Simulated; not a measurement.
**CH9NSi2: single points with varied inputs**

Aim: run CH9NSi2 under a spread of inputs, and see what each costs and gives.

Computed with an electronic-structure code, Gaussian basis. Level: the settings change from run to run.

### Step 1. The geometry

The geometry comes from an earlier relaxation with PBE0-D4 in a triple-zeta def2 set; it is a stationary point, not always the lowest conformer.

13 atoms, charge 0, spin multiplicity 1.

Atoms are counted from 1 here; the program's logs count them from 0.

Bond lengths: C1–Si2 1.865 Å, C1–H5 1.094 Å, C1–H6 1.093 Å, C1–H7 1.093 Å, Si2–N3 1.730 Å, Si2–H8 1.491 Å, Si2–H9 1.487 Å, N3–Si4 1.724 Å, N3–H10 1.011 Å, Si4–H11 1.485 Å, Si4–H12 1.489 Å, Si4–H13 1.491 Å. Angles: Si2–C1–H5 110.6°, Si2–C1–H6 110.9°, Si2–C1–H7 111.0°, H5–C1–H6 108.4°, H5–C1–H7 107.8°, H6–C1–H7 108.1°, C1–Si2–N3 112.8°, C1–Si2–H8 108.4°, C1–Si2–H9 110.4°, N3–Si2–H8 110.2°, N3–Si2–H9 106.2°, H8–Si2–H9 108.9°, Si2–N3–Si4 128.4°, Si2–N3–H10 115.9°, Si4–N3–H10 115.5°, N3–Si4–H11 108.1°, N3–Si4–H12 109.9°, N3–Si4–H13 113.5° and more.

Coordinates:

```xyz
13
CH9NSi2
C     0.54800    2.00563   -0.68135
Si   -0.41687    0.41827   -0.85162
N     0.33068   -0.91091   -0.03537
Si   -0.25471   -1.80255    1.31864
H     0.04879    2.81868   -1.21585
H     0.64466    2.29239    0.36842
H     1.55320    1.89969   -1.09817
H    -0.56539    0.11212   -2.30370
H    -1.76918    0.56678   -0.25093
H     1.18956   -1.25344   -0.44313
H    -1.23865   -0.95457    2.03776
H     0.87434   -2.14609    2.22601
H    -0.92413   -3.08071    0.94408
```

### Step 2. PBE0-DH/6-31G*

This run has unrestricted orbitals, density fitting with cc-pVTZ-jkfit.

The input, in.yaml:

```yaml
crystal:
  periodic: [false, false, false]
  atoms:
    - {symbol: C, position_ang: [0.548001, 2.005631, -0.681351]}
    - {symbol: Si, position_ang: [-0.416875, 0.418274, -0.851619]}
    - {symbol: N, position_ang: [0.330677, -0.910909, -0.035372]}
    - {symbol: Si, position_ang: [-0.254705, -1.802552, 1.318643]}
    - {symbol: H, position_ang: [0.048785, 2.818685, -1.215852]}
    - {symbol: H, position_ang: [0.644664, 2.292387, 0.368417]}
    - {symbol: H, position_ang: [1.553205, 1.899693, -1.098169]}
    - {symbol: H, position_ang: [-0.565391, 0.112123, -2.303696]}
    - {symbol: H, position_ang: [-1.769177, 0.566779, -0.250928]}
    - {symbol: H, position_ang: [1.189559, -1.253438, -0.443131]}
    - {symbol: H, position_ang: [-1.238649, -0.954575, 2.037765]}
    - {symbol: H, position_ang: [0.874340, -2.146092, 2.226011]}
    - {symbol: H, position_ang: [-0.924132, -3.080705, 0.944081]}
basis:
  gaussian: {orbitals: "6-31G*", fitting: {mean_field: cc-pVTZ-jkfit}}
magnetization: {spin_polarized: true, initial_magnetization: 0}
hamiltonian: {xc: {name: PBE0-DH}}
```

On the command line:

```sh
$ dft run in.yaml --threads 4 --pin off --events-out ev --progress --plain --max-ram 10444MiB
```

What it wrote:

```text
Functional definition: PBE0-DH
  name "PBE0-DH"
  cite "Brémond & Adamo, J. Chem. Phys. 135, 024106 (2011) doi:10.1063/1.3604569"
  cite "Perdew, Burke & Ernzerhof, Phys. Rev. Lett. 77, 3865 (1996) doi:10.1103/PhysRevLett.77.3865"
  parameter a = 1/2
  parameter c = 1/8
  exchange = (1 - a)*pbe_x + a*exact_x
  correlation = (1 - c)*pbe_c + c*(mp2_os + mp2_ss)
670 factors; integrals over basis functions are off by at most 1.2e-1 eV
mean field evaluation 1: about -18410.9224 eV, gradient 3.4e1 eV
mean field evaluation 2: about -18410.9235 eV, gradient 3.4e1 eV
mean field evaluation 4: about -18415.6856 eV, gradient 3.5e0 eV
mean field evaluation 8: about -18415.7390 eV, gradient 2.1e-2 eV
mean field evaluation 16: about -18415.7390 eV, gradient 1.4e-6 eV
mean field -18415.73901254 eV, -676.7659260745 hartree, gradient 1.4e-6 eV, S^2 0.000000; 0 other end points of the search recorded, 0 dependent functions left out
12 core orbitals not correlated: weight in the atoms' cores, before any rotation towards them, 1.000 or more for the frozen orbitals, at most 0.000 for the correlated occupied ones
reference -18415.73903128 eV, -676.7659267633 hartree; 13, 13 occupied and 61, 61 virtual orbitals, 670 factors
second order -15.42176915 eV of doubles, -0.00000000 eV of singles
Total energy: -18417.66675242 eV, -676.8367692086 hartree
```

It took 1 s on 4 threads of Intel Xeon Platinum 8488C, shared host.

⟨S²⟩ 0.000.

### Step 3. HSE06/def2-SVPD

Set apart from the defaults: charge +1, multiplicity 2, high accuracy.

in.yaml: that of step 2 with these lines changed.

```diff
@@ -17,4 +17,7 @@
 basis:
-  gaussian: {orbitals: "6-31G*", fitting: {mean_field: cc-pVTZ-jkfit}}
-magnetization: {spin_polarized: true, initial_magnetization: 0}
-hamiltonian: {xc: {name: PBE0-DH}}
+  gaussian: {orbitals: def2-SVPD}
+total_charge: 1
+magnetization: {spin_polarized: true, initial_magnetization: 1}
+hamiltonian: {xc: {name: HSE06}}
+accuracy: high
+output: {forces: true}
```

Launched as before.

What it wrote:

```text
Functional definition: HSE06
  name "HSE06"
  cite "Heyd, Scuseria & Ernzerhof, J. Chem. Phys. 118, 8207 (2003) doi:10.1063/1.1564060"
  cite "Krukau, Vydrov, Izmaylov & Scuseria, J. Chem. Phys. 125, 224106 (2006) doi:10.1063/1.2404663"
  cite "Heyd & Scuseria, J. Chem. Phys. 120, 7274 (2004) doi:10.1063/1.1668634"
  cite "Ernzerhof & Perdew, J. Chem. Phys. 109, 3313 (1998) doi:10.1063/1.476928"
  cite "Perdew, Burke & Ernzerhof, Phys. Rev. Lett. 77, 3865 (1996) doi:10.1103/PhysRevLett.77.3865"
  parent pbe
  parameter a = 0.25
  parameter omega = 0.11/bohr
  # The whole range is PBE's own exchange, as in plane waves. The composition of these papers is wPBEh.
  exchange = pbe_x - a*pbe_x_sr(omega) + a*exact_x_sr(omega)
  correlation = pbe_c
3265 factors; integrals over basis functions are off by at most 4.0e-9 eV
170 factors; integrals over basis functions are off by at most 1.0e-9 eV
mean field evaluation 1: about -18385.8011 eV, gradient 6.1e1 eV
mean field evaluation 2: about -18339.3404 eV, gradient 1.0e2 eV
mean field evaluation 4: about -18402.6026 eV, gradient 1.6e1 eV
mean field evaluation 8: about -18403.9031 eV, gradient 1.0e0 eV
mean field evaluation 16: about -18404.0159 eV, gradient 2.9e-3 eV
mean field -18404.01586909 eV, -676.3351084992 hartree, gradient 3.0e-8 eV, S^2 0.758809; 0 other end points of the search recorded, 0 dependent functions left out
the calculation of the forces begins
reference -18404.01587518 eV, -676.3351087228 hartree; 25, 24 occupied and 135, 136 virtual orbitals, 3265 factors
Total energy: -18404.01587518 eV, -676.3351087228 hartree
Atom 0 at     0.548001     2.005631    -0.681351 Å, force     0.795994     0.170428     0.254998 eV/Å
Atom 1 at    -0.416875     0.418274    -0.851619 Å, force    -1.821162     1.716194    -0.813446 eV/Å
Atom 2 at     0.330677    -0.910909    -0.035372 Å, force     0.755300    -0.340016    -0.735430 eV/Å
Atom 3 at    -0.254705    -1.802552     1.318643 Å, force    -0.844547    -0.724825     2.558619 eV/Å
Atom 4 at     0.048785     2.818685    -1.215852 Å, force    -0.379513    -0.052950    -0.219384 eV/Å
Atom 5 at     0.644664     2.292387     0.368417 Å, force    -0.057345    -0.010424     0.278772 eV/Å
Atom 6 at     1.553205     1.899693    -1.098169 Å, force     0.216279    -0.054087    -0.126412 eV/Å
Atom 7 at    -0.565391     0.112123    -2.303696 Å, force     0.320729    -0.344257    -0.095282 eV/Å
Atom 8 at    -1.769177     0.566779    -0.250928 Å, force     0.099168    -0.161819     0.141413 eV/Å
Atom 9 at     1.189559    -1.253438    -0.443131 Å, force     0.657465    -0.222591    -0.275198 eV/Å
Atom 10 at    -1.238649    -0.954575     2.037765 Å, force    -0.031628     0.133184    -0.219155 eV/Å
Atom 11 at     0.874340    -2.146092     2.226011 Å, force     0.263664     0.013195    -0.241590 eV/Å
Atom 12 at    -0.924132    -3.080705     0.944081 Å, force     0.025595    -0.122032    -0.507905 eV/Å
Dipole moment:     0.274237    -0.175216    -0.079396 e Å
```

Wall time 10 s (4 threads of Intel Xeon Platinum 8488C, shared host); peak memory 1.1 GiB.

Largest force 2.790 eV/Å, ⟨S²⟩ 0.759.

### Step 4. CAM-B3LYP/def2-mTZVP

Options: atoms shaken by 0.08 Å, D3(BJ) with three-body dispersion.

The input, in.yaml:

```yaml
crystal:
  periodic: [false, false, false]
  atoms:
    - {symbol: C, position_ang: [0.444713, 1.969071, -0.632831]}
    - {symbol: Si, position_ang: [-0.351307, 0.469029, -0.799507]}
    - {symbol: N, position_ang: [0.350434, -0.810861, -0.011417]}
    - {symbol: Si, position_ang: [-0.245007, -1.807985, 1.425515]}
    - {symbol: H, position_ang: [0.071815, 2.885041, -1.264783]}
    - {symbol: H, position_ang: [0.544519, 2.377919, 0.362744]}
    - {symbol: H, position_ang: [1.547369, 1.825701, -1.036117]}
    - {symbol: H, position_ang: [-0.631839, -0.001523, -2.147797]}
    - {symbol: H, position_ang: [-1.725431, 0.577439, -0.315272]}
    - {symbol: H, position_ang: [1.229343, -1.238069, -0.553534]}
    - {symbol: H, position_ang: [-1.321891, -1.098151, 2.092395]}
    - {symbol: H, position_ang: [1.056857, -2.206009, 2.139129]}
    - {symbol: H, position_ang: [-0.810744, -3.117800, 0.921788]}
basis:
  gaussian: {orbitals: def2-mTZVP}
hamiltonian: {xc: {name: CAM-B3LYP}, dispersion: d3bjatm}
output: {forces: true}
```

Same command.

What it wrote (excerpt; [...] marks lines left out):

```text
Functional definition: CAM-B3LYP
  name "CAM-B3LYP"
  cite "Yanai, Tew & Handy, Chem. Phys. Lett. 393, 51 (2004) doi:10.1016/j.cplett.2004.06.011"
  cite "Iikura, Tsuneda, Yanai & Hirao, J. Chem. Phys. 115, 3540 (2001) doi:10.1063/1.1383587"
  cite "Becke, Phys. Rev. A 38, 3098 (1988) doi:10.1103/PhysRevA.38.3098"
  cite "Lee, Yang & Parr, Phys. Rev. B 37, 785 (1988) doi:10.1103/PhysRevB.37.785"
  cite "Vosko, Wilk & Nusair, Can. J. Phys. 58, 1200 (1980) doi:10.1139/p80-159"
[...]
  # Exact exchange under (alpha + beta erf(omega r))/r, Becke's under what is left of 1/r.
[...]
1021 factors; integrals over basis functions are off by at most 1.1e-3 eV
377 factors; integrals over basis functions are off by at most 1.0e-5 eV
[...]
mean field -18428.82828723 eV, -677.2469480472 hartree, gradient 4.3e-5 eV, S^2 0.000000; 0 other end points of the search recorded, 0 dependent functions left out
[...]
Atom 3 at    -0.245007    -1.807985     1.425515 Å, force     2.003423    -0.280529    -2.614764 eV/Å
Atom 4 at     0.071815     2.885041    -1.264783 Å, force     0.368847    -1.893689     0.979197 eV/Å
Atom 5 at     0.544519     2.377919     0.362744 Å, force     0.009804    -0.216107     0.400130 eV/Å
Atom 6 at     1.547369     1.825701    -1.036117 Å, force    -1.888531     0.376434     0.878962 eV/Å
Atom 7 at    -0.631839    -0.001523    -2.147797 Å, force     0.362907     0.288496    -0.911546 eV/Å
Atom 8 at    -1.725431     0.577439    -0.315272 Å, force    -0.484191     0.118387     0.527872 eV/Å
Atom 9 at     1.229343    -1.238069    -0.553534 Å, force    -2.587968     1.064218     1.879966 eV/Å
Atom 10 at    -1.321891    -1.098151     2.092395 Å, force     0.004014     0.351921     0.421734 eV/Å
Atom 11 at     1.056857    -2.206009     2.139129 Å, force    -1.045658     0.415849     0.055735 eV/Å
Atom 12 at    -0.810744    -3.117800     0.921788 Å, force     0.096124     0.467221     0.274778 eV/Å
Dipole moment:     0.267490     0.073230     0.119770 e Å
```

It took 1.4 s on 4 threads of Intel Xeon Platinum 8488C, shared host.

Largest force 6.950 eV/Å, dipole 1.45 D.

### Step 5. revPBE0/cc-pVTZ

Options: D4 dispersion, the search for lower states set to full.

The input, in.yaml:

```yaml
crystal:
  periodic: [false, false, false]
  atoms:
    - {symbol: C, position_ang: [0.548001, 2.005631, -0.681351]}
    - {symbol: Si, position_ang: [-0.416875, 0.418274, -0.851619]}
    - {symbol: N, position_ang: [0.330677, -0.910909, -0.035372]}
    - {symbol: Si, position_ang: [-0.254705, -1.802552, 1.318643]}
    - {symbol: H, position_ang: [0.048785, 2.818685, -1.215852]}
    - {symbol: H, position_ang: [0.644664, 2.292387, 0.368417]}
    - {symbol: H, position_ang: [1.553205, 1.899693, -1.098169]}
    - {symbol: H, position_ang: [-0.565391, 0.112123, -2.303696]}
    - {symbol: H, position_ang: [-1.769177, 0.566779, -0.250928]}
    - {symbol: H, position_ang: [1.189559, -1.253438, -0.443131]}
    - {symbol: H, position_ang: [-1.238649, -0.954575, 2.037765]}
    - {symbol: H, position_ang: [0.874340, -2.146092, 2.226011]}
    - {symbol: H, position_ang: [-0.924132, -3.080705, 0.944081]}
basis:
  gaussian: {orbitals: cc-pVTZ}
hamiltonian: {xc: {name: revPBE0}, dispersion: d4}
scf: {lower_state_search: full}
output: {forces: true}
```

Launched as before.

What it wrote (excerpt; [...] marks lines left out):

```text
Functional definition: revPBE0
  name "revPBE0"
  cite "Zhang & Yang, Phys. Rev. Lett. 80, 890 (1998) doi:10.1103/PhysRevLett.80.890"
  cite "Adamo & Barone, J. Chem. Phys. 110, 6158 (1999) doi:10.1063/1.478522"
  cite "Perdew, Burke & Ernzerhof, Phys. Rev. Lett. 77, 3865 (1996) doi:10.1103/PhysRevLett.77.3865"
[...]
1459 factors; their error is unknown
[...]
mean field -18427.93894911 eV, -677.2142654742 hartree, gradient 6.9e-5 eV, S^2 0.000000; 0 other end points of the search recorded, 0 dependent functions left out
[...]
reference -18427.93899423 eV, -677.2142671322 hartree; 25, 25 occupied and 229, 229 virtual orbitals, 1459 factors
Total energy: -18428.56533952 eV, -677.2372848971 hartree
Atom 0 at     0.548001     2.005631    -0.681351 Å, force     0.095422     0.150863     0.021935 eV/Å
[...]
Atom 3 at    -0.254705    -1.802552     1.318643 Å, force    -0.050256    -0.080827     0.121552 eV/Å
Atom 4 at     0.048785     2.818685    -1.215852 Å, force     0.007102     0.001819     0.005173 eV/Å
Atom 5 at     0.644664     2.292387     0.368417 Å, force     0.002578     0.002007    -0.006753 eV/Å
Atom 6 at     1.553205     1.899693    -1.098169 Å, force    -0.003214     0.002378     0.004038 eV/Å
Atom 7 at    -0.565391     0.112123    -2.303696 Å, force    -0.014448    -0.015766    -0.073871 eV/Å
Atom 8 at    -1.769177     0.566779    -0.250928 Å, force    -0.063148     0.006857     0.022604 eV/Å
Atom 9 at     1.189559    -1.253438    -0.443131 Å, force    -0.034453     0.015134     0.015215 eV/Å
Atom 10 at    -1.238649    -0.954575     2.037765 Å, force    -0.042625     0.036034     0.034184 eV/Å
Atom 11 at     0.874340    -2.146092     2.226011 Å, force     0.051433    -0.018933     0.049017 eV/Å
Atom 12 at    -0.924132    -3.080705     0.944081 Å, force    -0.034652    -0.065361    -0.014911 eV/Å
Dipole moment:     0.239485     0.090507    -0.087297 e Å
```

Run time: 3.1 s. Hardware: 4 threads of Intel Xeon Platinum 8488C, shared host; peak memory 0.77 GiB.

Largest force 0.241 eV/Å, dipole 1.30 D.

### Step 6. PBE/pcseg-2

Set apart from the defaults: D3(BJ) with three-body dispersion.

in.yaml: that of step 5 with these lines changed.

```diff
@@ -17,5 +17,4 @@
 basis:
-  gaussian: {orbitals: cc-pVTZ}
-hamiltonian: {xc: {name: revPBE0}, dispersion: d4}
-scf: {lower_state_search: full}
+  gaussian: {orbitals: pcseg-2}
+hamiltonian: {xc: {name: PBE}, dispersion: d3bjatm}
 output: {forces: true}
```

Same command.

What it wrote (excerpt; [...] marks lines left out):

```text
Functional definition: PBE
  name "PBE"
  cite "Perdew, Burke & Ernzerhof, Phys. Rev. Lett. 77, 3865 (1996) doi:10.1103/PhysRevLett.77.3865"
  parent pbe
[...]
1296 factors; their error is unknown
[...]
mean field -18420.44228836 eV, -676.9387682730 hartree, gradient 4.3e-5 eV, S^2 0.000000; 0 other end points of the search recorded, 0 dependent functions left out
[...]
reference -18420.44235609 eV, -676.9387707622 hartree; 25, 25 occupied and 229, 229 virtual orbitals, 1296 factors
Total energy: -18420.71955995 eV, -676.9489578162 hartree
Atom 0 at     0.548001     2.005631    -0.681351 Å, force    -0.015302    -0.015465    -0.001923 eV/Å
Atom 1 at    -0.416875     0.418274    -0.851619 Å, force    -0.088272     0.125056    -0.111637 eV/Å
Atom 2 at     0.330677    -0.910909    -0.035372 Å, force    -0.019129     0.026036     0.027906 eV/Å
Atom 3 at    -0.254705    -1.802552     1.318643 Å, force    -0.056097    -0.113060     0.146836 eV/Å
Atom 4 at     0.048785     2.818685    -1.215852 Å, force    -0.088119     0.156532    -0.097617 eV/Å
Atom 5 at     0.644664     2.292387     0.368417 Å, force     0.019956     0.058043     0.191477 eV/Å
Atom 6 at     1.553205     1.899693    -1.098169 Å, force     0.183044    -0.015063    -0.075558 eV/Å
Atom 7 at    -0.565391     0.112123    -2.303696 Å, force    -0.021425    -0.029223    -0.148566 eV/Å
Atom 8 at    -1.769177     0.566779    -0.250928 Å, force    -0.131874     0.005914     0.064874 eV/Å
Atom 9 at     1.189559    -1.253438    -0.443131 Å, force     0.282728    -0.109232    -0.134663 eV/Å
Atom 10 at    -1.238649    -0.954575     2.037765 Å, force    -0.096822     0.085179     0.067414 eV/Å
Atom 11 at     0.874340    -2.146092     2.226011 Å, force     0.107138    -0.038889     0.096983 eV/Å
Atom 12 at    -0.924132    -3.080705     0.944081 Å, force    -0.075827    -0.135828    -0.025525 eV/Å
Dipole moment:     0.233993     0.087819    -0.079171 e Å
```

Wall time 1.7 s (4 threads of Intel Xeon Platinum 8488C, shared host).

Largest force 0.332 eV/Å, dipole 1.26 D.

### Step 7. BCCD(T)/def2-SVP

This run has coordinates scaled by 0.96, correlated electrons set to outside_noble_gas.

The input, in.yaml:

```yaml
crystal:
  periodic: [false, false, false]
  atoms:
    - {symbol: C, position_ang: [0.526081, 1.925406, -0.654097]}
    - {symbol: Si, position_ang: [-0.400200, 0.401543, -0.817554]}
    - {symbol: N, position_ang: [0.317450, -0.874473, -0.033957]}
    - {symbol: Si, position_ang: [-0.244517, -1.730450, 1.265897]}
    - {symbol: H, position_ang: [0.046833, 2.705938, -1.167218]}
    - {symbol: H, position_ang: [0.618877, 2.200691, 0.353680]}
    - {symbol: H, position_ang: [1.491076, 1.823705, -1.054242]}
    - {symbol: H, position_ang: [-0.542775, 0.107638, -2.211548]}
    - {symbol: H, position_ang: [-1.698410, 0.544108, -0.240891]}
    - {symbol: H, position_ang: [1.141977, -1.203300, -0.425405]}
    - {symbol: H, position_ang: [-1.189103, -0.916392, 1.956255]}
    - {symbol: H, position_ang: [0.839366, -2.060248, 2.136970]}
    - {symbol: H, position_ang: [-0.887167, -2.957477, 0.906318]}
basis:
  gaussian: {orbitals: def2-SVP}
hamiltonian: {xc: {name: HF}}
correlation: {method: bccd_t, electrons: outside_noble_gas}
```

Same command.

What it wrote (excerpt; [...] marks lines left out):

```text
Functional definition: HF
  name "HF"
  cite "Fock, Z. Phys. 61, 126 (1930) doi:10.1007/BF01340294"
  parent pbe
[...]
1079 factors; integrals over basis functions are off by at most 1.4e-3 eV
[...]
mean field -18373.14816211 eV, -675.2007411903 hartree, gradient 3.0e-6 eV, S^2 0.000000; 0 other end points of the search recorded, 0 dependent functions left out
12 core orbitals not correlated: weight in the atoms' cores, before any rotation towards them, 1.000 or more for the frozen orbitals, at most 0.000 for the correlated occupied ones
reference -18373.14816211 eV, -675.2007411903 hartree; 13, 13 occupied and 84, 84 virtual orbitals, 1079 factors
second order -14.04367269 eV of doubles, -0.00000000 eV of singles
cycle   1  -15.26483968 eV  change    -1.2e0 eV  update   8.2e-2
[...]
cycle   8  -15.74489821 eV  change    7.1e-6 eV  update   1.6e-5
perturbative correction -0.39485457 eV, -0.0145106379 hartree
Total energy: -18389.28791489 eV, -675.7938661651 hartree
```

Run time: 3.2 s. Hardware: 4 threads of Intel Xeon Platinum 8488C, shared host; peak memory 0.64 GiB.

### Step 8. wB97M-V/cc-pVTZ-DK

Set apart from the defaults: a grid of angular degree 47.

The input, in.yaml:

```yaml
crystal:
  periodic: [false, false, false]
  atoms:
    - {symbol: C, position_ang: [0.548001, 2.005631, -0.681351]}
    - {symbol: Si, position_ang: [-0.416875, 0.418274, -0.851619]}
    - {symbol: N, position_ang: [0.330677, -0.910909, -0.035372]}
    - {symbol: Si, position_ang: [-0.254705, -1.802552, 1.318643]}
    - {symbol: H, position_ang: [0.048785, 2.818685, -1.215852]}
    - {symbol: H, position_ang: [0.644664, 2.292387, 0.368417]}
    - {symbol: H, position_ang: [1.553205, 1.899693, -1.098169]}
    - {symbol: H, position_ang: [-0.565391, 0.112123, -2.303696]}
    - {symbol: H, position_ang: [-1.769177, 0.566779, -0.250928]}
    - {symbol: H, position_ang: [1.189559, -1.253438, -0.443131]}
    - {symbol: H, position_ang: [-1.238649, -0.954575, 2.037765]}
    - {symbol: H, position_ang: [0.874340, -2.146092, 2.226011]}
    - {symbol: H, position_ang: [-0.924132, -3.080705, 0.944081]}
basis:
  gaussian: {orbitals: cc-pVTZ-DK, final_grid: {core_spheres: 20, valence_spheres: 16, degree: 47}}
hamiltonian: {xc: {name: wB97M-V}}
output: {forces: true}
```

Same command.

What it wrote (excerpt; [...] marks lines left out):

```text
Functional definition: wB97M-V
  name "wB97M-V"
  cite "Mardirossian & Head-Gordon, J. Chem. Phys. 144, 214110 (2016) doi:10.1063/1.4952647"
  cite "Becke, J. Chem. Phys. 107, 8554 (1997) doi:10.1063/1.475007"
  cite "Vydrov & Van Voorhis, J. Chem. Phys. 133, 244103 (2010) doi:10.1063/1.3521275"
  # Of w^i u^j: cxij and so on, Table III.
[...]
  gx(w, u) = 1 - cx + cx01*u + cx10*w
  gss(w, u) = css00 + css04*u^4 + css10*w + css20*w^2 + css43*w^4*u^3
  gos(w, u) = cos00 + cos10*w + (cos20 + cos21*u)*w^2 + (cos60 + cos61*u)*w^6
[...]
      + integral(e_c_pw_mod_opposite_spin*gos(b97_w_opposite, b97_u_opposite)) + vv10(b, c)
1453 factors; their error is unknown
359 factors; integrals over basis functions are off by at most 1.1e-5 eV
[...]
Atom 3 at    -0.254705    -1.802552     1.318643 Å, force    -0.103807    -0.189217     0.270505 eV/Å
Atom 4 at     0.048785     2.818685    -1.215852 Å, force     0.045265    -0.065517     0.047720 eV/Å
Atom 5 at     0.644664     2.292387     0.368417 Å, force    -0.007377    -0.021059    -0.086709 eV/Å
Atom 6 at     1.553205     1.899693    -1.098169 Å, force    -0.081679     0.007776     0.034458 eV/Å
Atom 7 at    -0.565391     0.112123    -2.303696 Å, force     0.009048     0.022011     0.104693 eV/Å
Atom 8 at    -1.769177     0.566779    -0.250928 Å, force     0.095459    -0.013172    -0.038990 eV/Å
Atom 9 at     1.189559    -1.253438    -0.443131 Å, force    -0.008005     0.005099     0.003073 eV/Å
Atom 10 at    -1.238649    -0.954575     2.037765 Å, force     0.080665    -0.064639    -0.062056 eV/Å
Atom 11 at     0.874340    -2.146092     2.226011 Å, force    -0.095644     0.028560    -0.075531 eV/Å
Atom 12 at    -0.924132    -3.080705     0.944081 Å, force     0.057527     0.106355     0.032052 eV/Å
Dipole moment:     0.241094     0.085253    -0.088408 e Å
```

Run time: 6 s. Hardware: 4 threads of Intel Xeon Platinum 8488C, shared host; peak memory 0.96 GiB.

Largest force 0.346 eV/Å, dipole 1.30 D.

[end of part 1 of 2]
